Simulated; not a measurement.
# AlSiGe+ (singlet): wave-function methods side by side, cc-pVDZ, part 2 of 2

Gaussian basis; cc-pVDZ, core rule «outside noble gas», up to 24 orbitals frozen. Earlier steps stand in the parts before.

## Step 8: CCSDT(Q) on UHF

Input file in.yaml:

```yaml
crystal:
  periodic: [false, false, false]
  atoms:
    - {symbol: Ge, position_ang: [0.000000, 0.000000, 2.389300]}
    - {symbol: Al, position_ang: [0.000000, 0.000000, -0.020100]}
    - {symbol: Si, position_ang: [0.000000, 0.000000, -2.369200]}
basis:
  gaussian: {orbitals: cc-pVDZ}
total_charge: 1
magnetization: {spin_polarized: true, initial_magnetization: 0}
correlation: {method: ccsdt_q, electrons: outside_noble_gas}
```

Started as:

```
dft run in.yaml --threads 1 --pin off --events-out ev --progress --plain --max-ram 2393MiB
```

Standard output (excerpt; [...] marks lines left out):

```text
Functional definition: HF
  name "HF"
  cite "Fock, Z. Phys. 61, 126 (1930) doi:10.1007/BF01340294"
  parent pbe
[...]
1190 factors; integrals over basis functions are off by at most 1.2e-7 eV
[...]
mean field -70908.90927861 eV, -2605.8543522038 hartree, gradient 4.5e-8 eV, S^2 2.038707; 41 other end points of the search recorded, 0 dependent functions left out
determinant -70908.90927861 eV, -2605.8543522038 hartree, with singles and doubles -70913.65748698 eV, -2606.0288456432 hartree
determinant -70908.79988356 eV, -2605.8503320100 hartree, with singles and doubles -70913.71879235 eV, -2606.0310985739 hartree
determinant -70908.71514936 eV, -2605.8472180857 hartree, with singles and doubles -70913.73368165 eV, -2606.0316457455 hartree
determinant -70908.64262771 eV, -2605.8445529640 hartree, with singles and doubles -70913.79386050 eV, -2606.0338572777 hartree
[...]
determinant -70908.34276340 eV, -2605.8335331541 hartree, with singles and doubles -70913.34333280 eV, -2606.0173006898 hartree
determinant -70908.22147709 eV, -2605.8290759641 hartree, with singles and doubles -70913.28504052 eV, -2606.0151584880 hartree
24 core orbitals not correlated: weight in the atoms' cores, before any rotation towards them, 1.000 or more for the frozen orbitals, at most 0.000 for the correlated occupied ones
reference -70908.64262771 eV, -2605.8445529640 hartree; 5, 5 occupied and 34, 34 virtual orbitals, 1190 factors
second order -3.87182190 eV of doubles, -0.00000000 eV of singles
cycle   1  -4.69376708 eV  change   -8.2e-1 eV  update   1.1e-1
[...]
cycle  67  -5.53581840 eV  change    1.0e-7 eV  update   2.5e-7
perturbative correction -0.08538509 eV, -0.0031378443 hartree
WARN: the results are in doubt because among natural orbitals the method converges to other amplitudes
Total energy: -70914.26383121 eV, -2606.0511283824 hartree
In doubt: among natural orbitals the method converges to other amplitudes
```

It took 4.3 min on 1 thread of Arm Neoverse V1, shared host; peak memory 0.43 GiB.

From the report: ⟨S²⟩ of the determinant 1.017 (pure singlet: 0.00); correlation -5.6212 eV; T1 0.092; largest double amplitude 0.40. The determinant of CCSDT(Q) (⟨S²⟩ 1.02) is far from a pure spin state, so its energy mixes those of several spin states; high orders of coupled cluster remove much of that, low ones don't. The program marks this result as in doubt; its last lines say why.

## Step 9: CASSCF and MRCISD+Q, 8 electrons in 8 orbitals

Changes to in.yaml since step 8:

```diff
@@ -9,3 +9,2 @@
 total_charge: 1
-magnetization: {spin_polarized: true, initial_magnetization: 0}
-correlation: {method: ccsdt_q, electrons: outside_noble_gas}
+correlation: {method: fic_mrcisd_q, electrons: outside_noble_gas, active_space: {window: {electrons: 8, orbitals: 8}}}
```

Launched as before.

Standard output (excerpt; [...] marks lines left out):

```text
Functional definition: HF
  name "HF"
  cite "Fock, Z. Phys. 61, 126 (1930) doi:10.1007/BF01340294"
  parent pbe
[...]
696 factors; integrals over basis functions are off by at most 7.0e-4 eV
[...]
mean field -70907.24726249 eV, -2605.7932742380 hartree, gradient 5.7e-6 eV, S^2 0.000000; 3 other end points of the search recorded, 0 dependent functions left out; unrestricted orbitals would lower it
reference -70907.24726249 eV, -2605.7932742380 hartree; 29, 29 occupied and 34, 34 virtual orbitals, 696 factors
state -70909.79717075 eV, -2605.8869816381 hartree
contracted CI cycle   1: correlation 0.00000000 eV, 0.0000000000 hartree, residual 1.16e1 eV
contracted CI cycle   2: correlation -3.59019747 eV, -0.1319373237 hartree, residual 2.66e0 eV
contracted CI cycle   3: correlation -3.79125192 eV, -0.1393259381 hartree, residual 8.02e-1 eV
[...]
contracted CI cycle   3: correlation -3.78590194 eV, -0.1391293301 hartree, residual 8.35e-1 eV
contracted CI cycle   4: correlation -3.80435653 eV, -0.1398075237 hartree, residual 3.24e-1 eV
contracted CI cycle   5: correlation -3.80730556 eV, -0.1399158988 hartree, residual 1.30e-1 eV
contracted CI cycle   6: correlation -3.80782956 eV, -0.1399351553 hartree, residual 5.61e-2 eV
contracted CI cycle   7: correlation -3.80791987 eV, -0.1399384740 hartree, residual 2.50e-2 eV
contracted CI cycle   8: correlation -3.80793565 eV, -0.1399390539 hartree, residual 1.03e-2 eV
contracted CI cycle   9: correlation -3.80793837 eV, -0.1399391540 hartree, residual 3.86e-3 eV
contracted CI cycle  10: correlation -3.80793880 eV, -0.1399391696 hartree, residual 1.53e-3 eV
state -70909.76968086 eV, -2605.8859714032 hartree; corrected -70914.04400687 eV, -2606.0430499869 hartree
state -70909.79717075 eV, -2605.8869816381 hartree; corrected -70914.08362920 eV, -2606.0445060809 hartree
Total energy: -70914.08362920 eV, -2606.0445060809 hartree
```

It took 30 s on 1 thread of Arm Neoverse V1, shared host.

From the report: 1,234 determinants; active occupations 1.99, 1.97, 1.90, 1.60, 0.40, 0.06, 0.05, 0.03.

## Step 10: CASSCF and MRCISD+Q(relaxed), 8 electrons in 8 orbitals

Changes to in.yaml since step 9:

```diff
@@ -9,2 +9,2 @@
 total_charge: 1
-correlation: {method: fic_mrcisd_q, electrons: outside_noble_gas, active_space: {window: {electrons: 8, orbitals: 8}}}
+correlation: {method: fic_mrcisd_q_relaxed, electrons: outside_noble_gas, active_space: {window: {electrons: 8, orbitals: 8}}}
```

Launched as before.

Standard output (excerpt; [...] marks lines left out):

```text
Functional definition: HF
  name "HF"
  cite "Fock, Z. Phys. 61, 126 (1930) doi:10.1007/BF01340294"
  parent pbe
[...]
696 factors; integrals over basis functions are off by at most 7.0e-4 eV
[...]
mean field -70907.24726249 eV, -2605.7932742380 hartree, gradient 5.7e-6 eV, S^2 0.000000; 3 other end points of the search recorded, 0 dependent functions left out; unrestricted orbitals would lower it
reference -70907.24726249 eV, -2605.7932742380 hartree; 29, 29 occupied and 34, 34 virtual orbitals, 696 factors
state -70909.79717075 eV, -2605.8869816381 hartree
contracted CI cycle   1: correlation -0.00000000 eV, -0.0000000000 hartree, residual 1.16e1 eV
contracted CI cycle   2: correlation -3.59019747 eV, -0.1319373237 hartree, residual 2.75e0 eV
contracted CI cycle   3: correlation -3.80379072 eV, -0.1397867306 hartree, residual 9.91e-1 eV
[...]
contracted CI cycle   8: correlation -3.83694855 eV, -0.1410052583 hartree, residual 3.39e-2 eV
contracted CI cycle   9: correlation -3.83697626 eV, -0.1410062769 hartree, residual 1.87e-2 eV
contracted CI cycle  10: correlation -3.83698688 eV, -0.1410066669 hartree, residual 1.12e-2 eV
contracted CI cycle  11: correlation -3.83699054 eV, -0.1410068017 hartree, residual 7.54e-3 eV
contracted CI cycle  12: correlation -3.83699190 eV, -0.1410068517 hartree, residual 4.88e-3 eV
contracted CI cycle  13: correlation -3.83699248 eV, -0.1410068729 hartree, residual 2.86e-3 eV
contracted CI cycle  14: correlation -3.83699273 eV, -0.1410068820 hartree, residual 1.56e-3 eV
contracted CI cycle  15: correlation -3.83699280 eV, -0.1410068848 hartree, residual 8.67e-4 eV
state -70909.76968086 eV, -2605.8859714032 hartree; corrected -70914.08442962 eV, -2606.0445354956 hartree
state -70909.79717075 eV, -2605.8869816381 hartree; corrected -70914.11837386 eV, -2606.0457829234 hartree
Total energy: -70914.11837386 eV, -2606.0457829234 hartree
```

It took 31 s on 1 thread of Arm Neoverse V1, shared host.

From the report: 1,234 determinants; active occupations 1.99, 1.97, 1.90, 1.60, 0.40, 0.06, 0.05, 0.03.

## Step 11: CASSCF and NEVPT2, 8 electrons in 8 orbitals

Changes to in.yaml since step 10:

```diff
@@ -9,2 +9,2 @@
 total_charge: 1
-correlation: {method: fic_mrcisd_q_relaxed, electrons: outside_noble_gas, active_space: {window: {electrons: 8, orbitals: 8}}}
+correlation: {method: sc_nevpt2, electrons: outside_noble_gas, active_space: {window: {electrons: 8, orbitals: 8}}}
```

Same command.

Standard output (excerpt; [...] marks lines left out):

```text
Functional definition: HF
  name "HF"
  cite "Fock, Z. Phys. 61, 126 (1930) doi:10.1007/BF01340294"
  parent pbe
[...]
696 factors; integrals over basis functions are off by at most 7.0e-4 eV
[...]
mean field -70907.24726249 eV, -2605.7932742380 hartree, gradient 5.7e-6 eV, S^2 0.000000; 3 other end points of the search recorded, 0 dependent functions left out; unrestricted orbitals would lower it
reference -70907.24726249 eV, -2605.7932742380 hartree; 29, 29 occupied and 34, 34 virtual orbitals, 696 factors
state -70909.79717075 eV, -2605.8869816381 hartree
state -70909.79717075 eV, -2605.8869816381 hartree; corrected -70912.82859421 eV, -2605.9983843955 hartree
state -70909.76968086 eV, -2605.8859714032 hartree
state -70909.76968086 eV, -2605.8859714032 hartree; corrected -70912.87360868 eV, -2606.0000386469 hartree
state -70909.76968086 eV, -2605.8859714032 hartree; corrected -70912.87360868 eV, -2606.0000386469 hartree
the orbitals are reached from a further start. From the first start the search ends at -70909.79704935 eV, -2605.8869771770 hartree
WARN: the results are in doubt because another end's mean lies 0.027 eV lower, and its corrected mean 0.045 eV higher
Total energy: -70912.87360868 eV, -2606.0000386469 hartree
In doubt: another end's mean lies 0.027 eV lower, and its corrected mean 0.045 eV higher
```

Run time: 27 s. Hardware: 1 thread of Arm Neoverse V1, shared host.

From the report: 1,284 determinants; active occupations 1.98, 1.94, 1.92, 1.60, 0.40, 0.07, 0.06, 0.03. The program marks this result as in doubt; its last lines say why.

## Step 12: The ladder

No level here is safe as a reference; RCCSDT(Q) serves as a yardstick only. Rows without a time are mean-field rows or come out of runs for another level: lower rungs of the coupled-cluster runs, CASSCF and MRCISD of the multireference runs, or the Hartree-Fock search.

Differences are taken before rounding.

```tsv
method	energy from the lowest RHF (kJ/mol)	from RCCSDT(Q) (kJ/mol)	time
RHF	0.0	+663.3	
RMP2	-481.5	+181.8	
UMP2	-508.2	+155.1	
CISD	-520.1	+143.2	2.3 s
RCCSD	-601.4	+61.9	
UCCSD	-632.3	+31.0	
RCCSD(T)	-648.2	+15.1	19 s
UCCSD(T)	-654.1	+9.2	2.1 min
BCCD(T)	-648.5	+14.9	19 s
RCCSDT	-655.1	+8.2	
UCCSDT	-668.8	-5.4	
RCCSDT(Q)	-663.3	0	36 s
UCCSDT(Q)	-677.0	-13.7	4.3 min
CASSCF frontier	-246.0	+417.3	
MRCISD frontier	-614.2	+49.1	
MRCISD+Q frontier	-659.6	+3.7	30 s
MRCISD+Q(relaxed) frontier	-663.0	+0.4	31 s
```

Among the levels timed on like hardware and quicker than the yardstick, those that no quicker one beats, quickest first: CISD (2.3 s, +143.2 kJ/mol); RCCSD(T) (19 s, +15.1 kJ/mol); BCCD(T) (19 s, +14.9 kJ/mol); MRCISD+Q frontier (30 s, +3.7 kJ/mol); MRCISD+Q(relaxed) frontier (31 s, +0.4 kJ/mol).

Not comparable, so not listed: CASSCF and NEVPT2, 8 electrons in 8 orbitals (they don't share determinant, frozen orbitals or solution with the rows shown, or repeat one).

Left out of the table: UHF (another determinant or state than the rows shown).

The program flags RCCSD(T), BCCD(T), RCCSDT(Q), UCCSDT(Q) as in doubt (see the logs), so the zero of the table is itself unsure.

## Step 13: What came out

What follows sums up all 2 parts.

```
                                 quantity          value
            RCCSDT(Q) from the RHF energy     -6.8749 eV
                      RMP2 from RCCSDT(Q)  +181.8 kJ/mol
                      UMP2 from RCCSDT(Q)  +155.1 kJ/mol
                     RCCSD from RCCSDT(Q)   +61.9 kJ/mol
                  RCCSD(T) from RCCSDT(Q)   +15.1 kJ/mol
                  UCCSD(T) from RCCSDT(Q)    +9.2 kJ/mol
                 UCCSDT(Q) from RCCSDT(Q)   -13.7 kJ/mol
         MRCISD+Q frontier from RCCSDT(Q)    +3.7 kJ/mol
MRCISD+Q(relaxed) frontier from RCCSDT(Q)    +0.4 kJ/mol
                            T1 diagnostic          0.041
```

RCCSD(T) lands +15.1 kJ/mol from the yardstick (2.3 % of the correlation energy). CCSD(T) misses by +15.1 kJ/mol on the restricted determinant and by +9.2 kJ/mol on the unrestricted one; the two need not hold the same state or core. Coupled cluster took another determinant than the lowest Hartree-Fock one. Warnings: restricted reference is unstable; spin contamination; coupled cluster took another determinant than the lowest; large T1 diagnostic.
